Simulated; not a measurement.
# TaN: W on a Ta site

What does W on a Ta site do to the electrons of TaN (Fm-3m host)? The defect is relaxed in a supercell and its densities are compared with the perfect crystal's.

Computed with an electronic-structure code (DFT PBE, scalar-relativistic, plane waves, PAW, unless a step's input says otherwise).

## (1) The system as given

It takes space group Fm-3m (No. 225, cubic). Conventional cell: a = 4.358 Å, b = 4.358 Å, c = 4.358 Å, α = 90.00°, β = 90.00°, γ = 90.00°. Ta (site symmetry m-3m) is surrounded by 6 N at 2.18 Å. N (site symmetry m-3m) is surrounded by 6 Ta at 2.18 Å.

As a file:

```
Ta N
1.0
     0.00000    6.53700    6.53700
     6.53700    0.00000    6.53700
     6.53700    6.53700    0.00000
Ta N
27 27
Cartesian
  2.1790 2.1790 2.1790
  4.3580 4.3580 2.1790
  6.5370 6.5370 2.1790
  4.3580 2.1790 4.3580
  6.5370 4.3580 4.3580
  8.7160 6.5370 4.3580
  6.5370 2.1790 6.5370
  8.7160 4.3580 6.5370
  10.8950 6.5370 6.5370
  2.1790 4.3580 4.3580
  4.3580 6.5370 4.3580
  6.5370 8.7160 4.3580
  4.3580 4.3580 6.5370
  6.5370 6.5370 6.5370
  8.7160 8.7160 6.5370
  6.5370 4.3580 8.7160
  8.7160 6.5370 8.7160
  10.8950 8.7160 8.7160
  2.1790 6.5370 6.5370
  4.3580 8.7160 6.5370
  6.5370 10.8950 6.5370
  4.3580 6.5370 8.7160
  6.5370 8.7160 8.7160
  8.7160 10.8950 8.7160
  6.5370 6.5370 10.8950
  8.7160 8.7160 10.8950
  10.8950 10.8950 10.8950
  0.0000 0.0000 0.0000
  2.1790 2.1790 0.0000
  4.3580 4.3580 0.0000
  2.1790 0.0000 2.1790
  4.3580 2.1790 2.1790
  6.5370 4.3580 2.1790
  4.3580 0.0000 4.3580
  6.5370 2.1790 4.3580
  8.7160 4.3580 4.3580
  0.0000 2.1790 2.1790
  2.1790 4.3580 2.1790
  4.3580 6.5370 2.1790
  2.1790 2.1790 4.3580
  4.3580 4.3580 4.3580
  6.5370 6.5370 4.3580
  4.3580 2.1790 6.5370
  6.5370 4.3580 6.5370
  8.7160 6.5370 6.5370
  0.0000 4.3580 4.3580
  2.1790 6.5370 4.3580
  4.3580 8.7160 4.3580
  2.1790 4.3580 6.5370
  4.3580 6.5370 6.5370
  6.5370 8.7160 6.5370
  4.3580 4.3580 8.7160
  6.5370 6.5370 8.7160
  8.7160 8.7160 8.7160
```

The runs take a perfect supercell of 54 atoms; the defect goes to fractional position (0.167, 0.167, 0.167).

## (2) The perfect supercell

Contents of input.yaml:

```yaml
crystal:
  lattice:
    - [0.0, 6.537, 6.537]
    - [6.537, 0.0, 6.537]
    - [6.537, 6.537, 0.0]
  atoms:
    - { symbol: Ta, position: [0.166667, 0.166667, 0.166667] }
    - { symbol: Ta, position: [0.166667, 0.166667, 0.5] }
    - { symbol: Ta, position: [0.166667, 0.166667, 0.833333] }
    - { symbol: Ta, position: [0.166667, 0.5, 0.166667] }
    - { symbol: Ta, position: [0.166667, 0.5, 0.5] }
    - { symbol: Ta, position: [0.166667, 0.5, 0.833333] }
    - { symbol: Ta, position: [0.166667, 0.833333, 0.166667] }
    - { symbol: Ta, position: [0.166667, 0.833333, 0.5] }
    - { symbol: Ta, position: [0.166667, 0.833333, 0.833333] }
    - { symbol: Ta, position: [0.5, 0.166667, 0.166667] }
    - { symbol: Ta, position: [0.5, 0.166667, 0.5] }
    - { symbol: Ta, position: [0.5, 0.166667, 0.833333] }
    - { symbol: Ta, position: [0.5, 0.5, 0.166667] }
    - { symbol: Ta, position: [0.5, 0.5, 0.5] }
    - { symbol: Ta, position: [0.5, 0.5, 0.833333] }
    - { symbol: Ta, position: [0.5, 0.833333, 0.166667] }
    - { symbol: Ta, position: [0.5, 0.833333, 0.5] }
    - { symbol: Ta, position: [0.5, 0.833333, 0.833333] }
    - { symbol: Ta, position: [0.833333, 0.166667, 0.166667] }
    - { symbol: Ta, position: [0.833333, 0.166667, 0.5] }
    - { symbol: Ta, position: [0.833333, 0.166667, 0.833333] }
    - { symbol: Ta, position: [0.833333, 0.5, 0.166667] }
    - { symbol: Ta, position: [0.833333, 0.5, 0.5] }
    - { symbol: Ta, position: [0.833333, 0.5, 0.833333] }
    - { symbol: Ta, position: [0.833333, 0.833333, 0.166667] }
    - { symbol: Ta, position: [0.833333, 0.833333, 0.5] }
    - { symbol: Ta, position: [0.833333, 0.833333, 0.833333] }
    - { symbol: "N", position: [0.0, 0.0, 0.0] }
    - { symbol: "N", position: [0.0, 0.0, 0.333333] }
    - { symbol: "N", position: [0.0, 0.0, 0.666667] }
    - { symbol: "N", position: [0.0, 0.333333, 0.0] }
    - { symbol: "N", position: [0.0, 0.333333, 0.333333] }
    - { symbol: "N", position: [0.0, 0.333333, 0.666667] }
    - { symbol: "N", position: [0.0, 0.666667, 0.0] }
    - { symbol: "N", position: [0.0, 0.666667, 0.333333] }
    - { symbol: "N", position: [0.0, 0.666667, 0.666667] }
    - { symbol: "N", position: [0.333333, 0.0, 0.0] }
    - { symbol: "N", position: [0.333333, 0.0, 0.333333] }
    - { symbol: "N", position: [0.333333, 0.0, 0.666667] }
    - { symbol: "N", position: [0.333333, 0.333333, 0.0] }
    - { symbol: "N", position: [0.333333, 0.333333, 0.333333] }
    - { symbol: "N", position: [0.333333, 0.333333, 0.666667] }
    - { symbol: "N", position: [0.333333, 0.666667, 0.0] }
    - { symbol: "N", position: [0.333333, 0.666667, 0.333333] }
    - { symbol: "N", position: [0.333333, 0.666667, 0.666667] }
    - { symbol: "N", position: [0.666667, 0.0, 0.0] }
    - { symbol: "N", position: [0.666667, 0.0, 0.333333] }
    - { symbol: "N", position: [0.666667, 0.0, 0.666667] }
    - { symbol: "N", position: [0.666667, 0.333333, 0.0] }
    - { symbol: "N", position: [0.666667, 0.333333, 0.333333] }
    - { symbol: "N", position: [0.666667, 0.333333, 0.666667] }
    - { symbol: "N", position: [0.666667, 0.666667, 0.0] }
    - { symbol: "N", position: [0.666667, 0.666667, 0.333333] }
    - { symbol: "N", position: [0.666667, 0.666667, 0.666667] }
basis:
  ecutwfc: 420
  fft_grid_basis: typed
kpoints:
  mp_grid: { grid: [2, 2, 2] }
hamiltonian:
  xc: pbe
  pseudopotentials: { kind: paw }
scf:
  occupations: { method: gaussian, width: 0.05 }
output:
  forces: true
  stress: false
  eigenvalues: true
  bader: false
  write_density: true
  volumetric_format: npy
```

Run with:

```sh
$ dft run input.yaml --threads 8 --pin off --max-ram 16384MiB --backend cpu --events-out ev --progress --plain --runs-dir out
```

What it wrote (excerpt; [...] marks lines left out):

```text
Warning: the atoms were moved onto the symmetric positions of the space group found under crystal.symmetry.tolerance 1.0e-5 (fractional; no operation is sought that the atoms, as they stand in a round, miss by more than twice it, and no atom is moved by as much as it), and the run uses [...]
Warning: RAYON_NUM_THREADS=8 ignored (pool sized by the plan → 8); use --threads N
[...]
Pseudopotentials: kind: paw
Pseudopotential: Ta, paw, valence charge 13, recommended cutoff 420 eV (normal), Ta.paw
Pseudopotential: N, paw, valence charge 5, recommended cutoff 420 eV (normal), N.paw
Functional definition: PBE
[...]
Crystal: 54 atoms, lattice volume = 558.683 Å³
Basis set: ecut = 420 eV, 10969 PW (Γ), exchange–correlation on 128×128×128 points (8 copies of the dense FFT grid, shifted against one another)
[...]
SCF iter   6: F=-278581.066665 eV  HF=-278581.066665 eV  |F-HF|=3.11e-8  |Δ(HF+E_count)|=   8.98e-8  Δρ=3.35e-6  dr2=3.99e-8  ethr=2.06e-11  ⟨swp⟩=9.3  Hψ=3149  notcnv=0
[...]
SCF converged after 6 iterations
Free energy (F): -278581.066665 eV
[...]
E sigma→0 (E₀):  -278581.036854 eV
Entropy (-TS):   -0.059623 eV (-1.104 meV/atom)
Fermi energy:    22.418574 eV
[...]
--- Forces (eV/Å), atoms counted from 1 ---
  atom   1  Ta     0.00000000    -0.00000000     0.00000000
  atom   2  Ta     0.00000000     0.00000000    -0.00000000
  atom   3  Ta     0.00000000    -0.00000000    -0.00000000
  atom   4  Ta     0.00000000     0.00000000     0.00000000
  atom   5  Ta     0.00000000     0.00000000     0.00000000
  atom   6  Ta     0.00000000     0.00000000    -0.00000000
  atom   7  Ta     0.00000000     0.00000000     0.00000000
  atom   8  Ta     0.00000000     0.00000000    -0.00000000
[...]
--- Band table (eV) ---
[...]
```

It took 4 s on 8 threads of Arm Neoverse V2, shared host; peak memory 2.5 GiB.

## (3) Relaxing the defect cell

Atoms within 3.2 Å of the site are nudged at random by about 0.03 Å, and the nearest get small starting moments, so that symmetry and spin can break.

Contents of input.yaml:

```yaml
crystal:
  lattice:
    - [0.0, 6.537, 6.537]
    - [6.537, 0.0, 6.537]
    - [6.537, 6.537, 0.0]
  atoms:
    - { symbol: W, position: [0.1651158082, 0.1695852366, 0.1707236319], spin: 0.5 }
    - { symbol: Ta, position: [0.1704354335, 0.1643889919, 0.4980431475] }
    - { symbol: Ta, position: [0.1602220277, 0.1666926859, 0.8388684163] }
    - { symbol: Ta, position: [0.165150846, 0.5002140994, 0.1730131616] }
    - { symbol: Ta, position: [0.166667, 0.5, 0.5] }
    - { symbol: Ta, position: [0.1644212896, 0.4992977726, 0.8365667459] }
    - { symbol: Ta, position: [0.1607656604, 0.8301363505, 0.1744838698] }
    - { symbol: Ta, position: [0.1665159028, 0.832348729, 0.4967678653] }
    - { symbol: Ta, position: [0.166667, 0.833333, 0.833333] }
    - { symbol: Ta, position: [0.4990838139, 0.1698662297, 0.1648854279] }
    - { symbol: Ta, position: [0.5, 0.166667, 0.5] }
    - { symbol: Ta, position: [0.4911357332, 0.1692970684, 0.8312905954] }
    - { symbol: Ta, position: [0.5, 0.5, 0.166667] }
    - { symbol: Ta, position: [0.5, 0.5, 0.5] }
    - { symbol: Ta, position: [0.5, 0.5, 0.833333] }
    - { symbol: Ta, position: [0.4980631033, 0.8389901621, 0.1631233037] }
    - { symbol: Ta, position: [0.5, 0.833333, 0.5] }
    - { symbol: Ta, position: [0.5, 0.833333, 0.833333] }
    - { symbol: Ta, position: [0.834561293, 0.161380791, 0.1699270679] }
    - { symbol: Ta, position: [0.831130709, 0.1680423366, 0.497876853] }
    - { symbol: Ta, position: [0.833333, 0.166667, 0.833333] }
    - { symbol: Ta, position: [0.8304467357, 0.5019831561, 0.1681011394] }
    - { symbol: Ta, position: [0.833333, 0.5, 0.5] }
    - { symbol: Ta, position: [0.833333, 0.5, 0.833333] }
    - { symbol: Ta, position: [0.833333, 0.833333, 0.166667] }
    - { symbol: Ta, position: [0.833333, 0.833333, 0.5] }
    - { symbol: Ta, position: [0.833333, 0.833333, 0.833333] }
    - { symbol: "N", position: [0.0, 0.0, 0.0] }
    - { symbol: "N", position: [-0.0012646704, 0.001409628, 0.3356976323], spin: 0.5 }
    - { symbol: "N", position: [0.0, 0.0, 0.666667] }
    - { symbol: "N", position: [0.0063823675, 0.3371971491, -0.0004613587], spin: 0.5 }
    - { symbol: "N", position: [0.0049397682, 0.3290662578, 0.3350170164], spin: 0.5 }
    - { symbol: "N", position: [0.0, 0.333333, 0.666667] }
    - { symbol: "N", position: [0.0, 0.666667, 0.0] }
    - { symbol: "N", position: [0.0, 0.666667, 0.333333] }
    - { symbol: "N", position: [0.0, 0.666667, 0.666667] }
    - { symbol: "N", position: [0.3327675172, -0.0013821034, 0.0028657449], spin: 0.5 }
    - { symbol: "N", position: [0.3404915998, 0.0005309177, 0.324835042], spin: 0.5 }
    - { symbol: "N", position: [0.333333, 0.0, 0.666667] }
    - { symbol: "N", position: [0.3378195882, 0.3299311431, 0.0027432965], spin: 0.5 }
    - { symbol: "N", position: [0.333333, 0.333333, 0.333333] }
    - { symbol: "N", position: [0.333333, 0.333333, 0.666667] }
    - { symbol: "N", position: [0.333333, 0.666667, 0.0] }
    - { symbol: "N", position: [0.333333, 0.666667, 0.333333] }
    - { symbol: "N", position: [0.333333, 0.666667, 0.666667] }
    - { symbol: "N", position: [0.666667, 0.0, 0.0] }
    - { symbol: "N", position: [0.666667, 0.0, 0.333333] }
    - { symbol: "N", position: [0.666667, 0.0, 0.666667] }
    - { symbol: "N", position: [0.666667, 0.333333, 0.0] }
    - { symbol: "N", position: [0.666667, 0.333333, 0.333333] }
    - { symbol: "N", position: [0.666667, 0.333333, 0.666667] }
    - { symbol: "N", position: [0.666667, 0.666667, 0.0] }
    - { symbol: "N", position: [0.666667, 0.666667, 0.333333] }
    - { symbol: "N", position: [0.666667, 0.666667, 0.666667] }
magnetization:
  spin_polarized: true
basis:
  ecutwfc: 420
  fft_grid_basis: typed
kpoints:
  mp_grid: { grid: [2, 2, 2] }
hamiltonian:
  xc: pbe
  pseudopotentials: { kind: paw }
scf:
  occupations: { method: gaussian, width: 0.05 }
output:
  forces: true
  stress: false
  eigenvalues: false
  bader: false
  write_density: false
  volumetric_format: npy
  populations: true
relax:
  adjacent_minimum: "off"
  max_steps: 30
  f_tol: 0.05
```

Run with:

```sh
$ dft run input.yaml --threads 8 --pin off --max-ram 16384MiB --backend cpu --events-out ev --progress --plain --runs-dir out
```

What it wrote:

```text
settings of this run that can trade accuracy for cost: output.eigenvalues: false. Do not mix this run's numbers with those of runs without the same settings; the input reference describes each key
Warning: RAYON_NUM_THREADS=8 ignored (pool sized by the plan → 8); use --threads N
Engine: dft, aarch64-unknown-linux-gnu
Pseudopotentials: kind: paw
Pseudopotential: W, paw, valence charge 14, recommended cutoff 420 eV (normal), W.paw
Pseudopotential: Ta, paw, valence charge 13, recommended cutoff 420 eV (normal), Ta.paw
Pseudopotential: N, paw, valence charge 5, recommended cutoff 420 eV (normal), N.paw
Functional definition: PBE
  parameter kappa = 0.804
  parameter beta = 0.06672455060314922
  exchange = pbe_x(kappa = kappa, mu = beta*pi^2/3)
  correlation = pbe_c(beta = beta)
Crystal: 54 atoms, lattice volume = 558.683 Å³
Basis set: ecut = 420 eV, 10969 PW (Γ), exchange–correlation on 128×128×128 points (8 copies of the dense FFT grid, shifted against one another)
Bands: 300, of which v1, the nominal top of the filled ones, is band 244 counted from 1 (243 counted from 0)
Symmetry: 1 space group operations
Space group: P1 (ITA 1), of the structure as read, at distance tolerance 8.2e-5 Å
Magnetic group: BNS 1.1 (UNI 1), of the structure as read, at distance tolerance 8.2e-5 Å
k-points: 8
Non-local potential: W, projectors of the file, l = 0: 3, l = 1: 2, l = 2: 2, l = 3: 1
Non-local potential: Ta, projectors of the file, l = 0: 3, l = 1: 2, l = 2: 2, l = 3: 1
Non-local potential: N, projectors of the file, l = 0: 2, l = 1: 2, l = 2: 1
PAW form: soft (Blöchl's): semilocal exchange-correlation on the pseudo side does not see the compensation charge
PAW one-centre angular grid: W, 590 points (default); XC on 64 Gauss nodes
PAW one-centre angular grid: Ta, 590 points (default); XC on 64 Gauss nodes
PAW one-centre angular grid: N, 110 points (default); XC on 64 Gauss nodes
Initial density: superposition of atomic densities (chi_scale 0.1, normalization cell, long waves kept (reshape's long-wave potential 0.23 eV rms))
Starting moments: Σ|m| = 3.5 μB on 7 of 54 sites
Initial wavefunctions: pseudopotential atomic-orbital guess
Functional: x = pbe(κ = 0.804, μ = 0.2195149727645171), c = pbe(β = 0.06672455060314922)
SCF iter   1: F=—  HF=-279018.736943 eV  |F-HF|=—  |Δ(HF+E_count)|=         —  Δρ=4.25e-2 (↑4.25e-2 ↓3.51e-2)  dr2=1.20e2  dr2_m=4.85e-1  M=0.983 μB ∫|m|=1.081 μB  β_m=0.30  ethr=3.10e-3  ⟨swp⟩=5.9  Hψ=17882  notcnv=0  defer=130
Mixer restart at iter 1: flushing history
preconditioner: auto → Kerker (q_TF=auto, 2.667 Å⁻¹)  [metal: Δε(μ)=0.006 eV  Ē_g=10.136 eV  σ=0.050 eV  W_gap=0.07  n_scr=168 (ndim 8)  ℏωp=25.9 eV  f_vac=0.000  D(μ)=37.37/eV (n_scr^D=410)]
spin=Collinear: Kerker preconditioning applied to the charge; magnetization (m = ρ↑ − ρ↓) channel mixes plain (no charge-response kernel on spin).
SCF iter   2: F=—  HF=-279019.941783 eV  |F-HF|=—  |Δ(HF+E_count)|=    1.20e0  Δρ=2.61e-2 (↑2.61e-2 ↓2.24e-2)  dr2=4.89e1  dr2_m=3.05e-1  M=0.818 μB ∫|m|=0.883 μB  β_m=0.52  ethr=3.10e-3  ⟨swp⟩=2.9  Hψ=8139  notcnv=0  defer=712
SCF iter   3: F=—  HF=-279028.034620 eV  |F-HF|=—  |Δ(HF+E_count)|=    8.09e0  Δρ=9.96e-3 (↑8.02e-3 ↓9.96e-3)  dr2=1.65e0  dr2_m=3.05e-2  M=0.561 μB ∫|m|=0.587 μB  β_m=0.68  ethr=3.10e-3  ⟨swp⟩=4.6  Hψ=9357  notcnv=0  defer=736
SCF iter   4: F=—  HF=-279031.088787 eV  |F-HF|=—  |Δ(HF+E_count)|=    3.05e0  Δρ=5.06e-3 (↑4.79e-3 ↓5.06e-3)  dr2=1.23e0  dr2_m=3.28e-3  M=0.288 μB ∫|m|=0.305 μB  β_m=0.83  ethr=3.39e-4  ⟨swp⟩=4.4  Hψ=9787  notcnv=0  defer=686
SCF iter   5: F=—  HF=-279031.384151 eV  |F-HF|=—  |Δ(HF+E_count)|=   2.95e-1  Δρ=2.84e-3 (↑2.39e-3 ↓2.84e-3)  dr2=4.30e-1  dr2_m=9.97e-4  M=0.180 μB ∫|m|=0.202 μB  β_m=0.91  ethr=2.52e-4  ⟨swp⟩=4.2  Hψ=9392  notcnv=0  defer=680
SCF iter   6: F=—  HF=-279031.342551 eV  |F-HF|=—  |Δ(HF+E_count)|=   4.16e-2  Δρ=1.12e-3 (↑1.12e-3 ↓1.06e-3)  dr2=4.01e-2  dr2_m=1.77e-4  M=0.118 μB ∫|m|=0.137 μB  β_m=0.94  ethr=8.83e-5  ⟨swp⟩=3.4  Hψ=7328  notcnv=0  defer=680
[... 135 lines left out ...]
    - { symbol: N, position: [0.016541416941699038, -0.014111361931013543, -0.0037528982612462375] }
    - { symbol: N, position: [0.01811804398649947, 0.013299989698205065, 0.3222722125397912] }
    - { symbol: N, position: [-0.02460280644901784, 0.009465612245604452, 0.673973543595485] }
    - { symbol: N, position: [0.00430445979671909, 0.3155440480403455, 0.02759532373449078] }
    - { symbol: N, position: [-0.015310934543173671, 0.3464277954721141, 0.33968821709746283] }
    - { symbol: N, position: [0.011485974816189126, 0.33790498229358207, 0.6405543539726173] }
    - { symbol: N, position: [0.015770337977790594, 0.6672288044268366, 0.005115238289333246] }
    - { symbol: N, position: [-0.0070202415090225845, 0.6512122737468007, 0.3332712520016242] }
    - { symbol: N, position: [-0.011480768136858832, 0.6755531807735365, 0.6615163898684887] }
    - { symbol: N, position: [0.3041173138275417, 0.012819373459311584, 0.020184141504377556] }
    - { symbol: N, position: [0.3545203267315191, -0.022380452124453776, 0.33311984523870897] }
    - { symbol: N, position: [0.33309581771356334, 0.013567301938481796, 0.6616347686318473] }
    - { symbol: N, position: [0.34081750684820494, 0.34565616202378296, -0.028394043565134086] }
    - { symbol: N, position: [0.3337979933138207, 0.3180260165729752, 0.3549366327838151] }
    - { symbol: N, position: [0.32857134754370365, 0.34282884751340603, 0.6617184048877385] }
    - { symbol: N, position: [0.32544794234980157, 0.6740328241412945, -0.012108930557139463] }
    - { symbol: N, position: [0.34481246145949107, 0.66988916740488, 0.342078416132089] }
    - { symbol: N, position: [0.3334275583975434, 0.6454147483934678, 0.6691132949487189] }
    - { symbol: N, position: [0.6672100752419254, 0.012601111813656418, -0.0034547327542194806] }
    - { symbol: N, position: [0.6454042945365062, 0.0023284993544275268, 0.33722307746185665] }
    - { symbol: N, position: [0.6858642682276982, -0.02019743837795307, 0.6696325991587204] }
    - { symbol: N, position: [0.6561240761921651, 0.33579404103427657, 0.011136324107994089] }
    - { symbol: N, position: [0.6667324592200972, 0.3454013801092351, 0.31009572738267366] }
    - { symbol: N, position: [0.6659780792212521, 0.31212700478794475, 0.6869374421494663] }
    - { symbol: N, position: [0.6651323039071413, 0.6497015798436052, -0.006174858213535028] }
    - { symbol: N, position: [0.6590593187313547, 0.6790623227727921, 0.32891536567871316] }
    - { symbol: N, position: [0.6791553887184343, 0.6800334452879679, 0.6714908253455736] }
--- Löwdin populations: 54 sites ---
  site symbol       q [e]    m [muB]
     0      W     13.1987    -0.0000
     1     Ta     12.2177     0.0000
     2     Ta     12.2115     0.0000
     3     Ta     12.2183     0.0000
     4     Ta     12.1779     0.0000
     5     Ta     12.2009    -0.0000
     6     Ta     12.2579    -0.0000
     7     Ta     12.2066    -0.0000
     8     Ta     12.2261     0.0000
     9     Ta     12.1814     0.0000
    10     Ta     12.2018     0.0000
    11     Ta     12.2200    -0.0000
    12     Ta     12.2103    -0.0000
    13     Ta     12.1854     0.0000
    14     Ta     12.2156     0.0000
    15     Ta     12.2241    -0.0000
    16     Ta     12.2220     0.0000
    17     Ta     12.2275    -0.0000
    18     Ta     12.2368     0.0000
    19     Ta     12.2095    -0.0000
    20     Ta     12.2009    -0.0000
    21     Ta     12.2132    -0.0000
    22     Ta     12.2359     0.0000
    23     Ta     12.2479    -0.0000
    24     Ta     12.1600     0.0000
    25     Ta     12.2482     0.0000
    26     Ta     12.2370     0.0000
    27      N      5.7116    -0.0000
    28      N      5.7082     0.0000
    29      N      5.7137     0.0000
    30      N      5.7121     0.0000
    31      N      5.7215     0.0000
    32      N      5.7076     0.0000
    33      N      5.7063     0.0000
    34      N      5.6959    -0.0000
    35      N      5.7068     0.0000
    36      N      5.7158     0.0000
    37      N      5.7015    -0.0000
    38      N      5.7172    -0.0000
    39      N      5.7172    -0.0000
    40      N      5.7061    -0.0000
    41      N      5.7376    -0.0000
    42      N      5.7174    -0.0000
    43      N      5.7174    -0.0000
    44      N      5.6863     0.0000
    45      N      5.7347     0.0000
    46      N      5.7248    -0.0000
    47      N      5.6846     0.0000
    48      N      5.7244     0.0000
    49      N      5.7140     0.0000
    50      N      5.6864    -0.0000
    51      N      5.6847     0.0000
    52      N      5.7059    -0.0000
    53      N      5.6986    -0.0000
  spilling = 0.004207 (of n_electrons = 487.000000)
settings of this run that can trade accuracy for cost: output.eigenvalues: false. Do not mix this run's numbers with those of runs without the same settings; the input reference describes each key
```

Run time: 14 min. Hardware: 8 threads of Arm Neoverse V2, shared host; peak memory 6.4 GiB.

```tsv
step	energy from step 1 (eV)	largest force component (eV/Å)
1	0.000	1.150
2	-0.544	0.624
3	-2.481	0.814
4	-3.482	0.868
5	-3.747	0.324
6	-3.807	0.394
7	-3.862	0.223
8	-3.709	0.590
9	-3.851	0.234
10	-3.884	0.129
11	-3.959	0.230
12	-3.187	1.247
13	-3.956	0.248
14	-3.982	0.198
15	-3.992	0.134
16	-3.911	0.705
17	-4.004	0.055
18	-4.005	0.138
19	-4.008	0.051
20	-4.003	0.116
21	-4.010	0.021
```

[end of part 1 of 3]
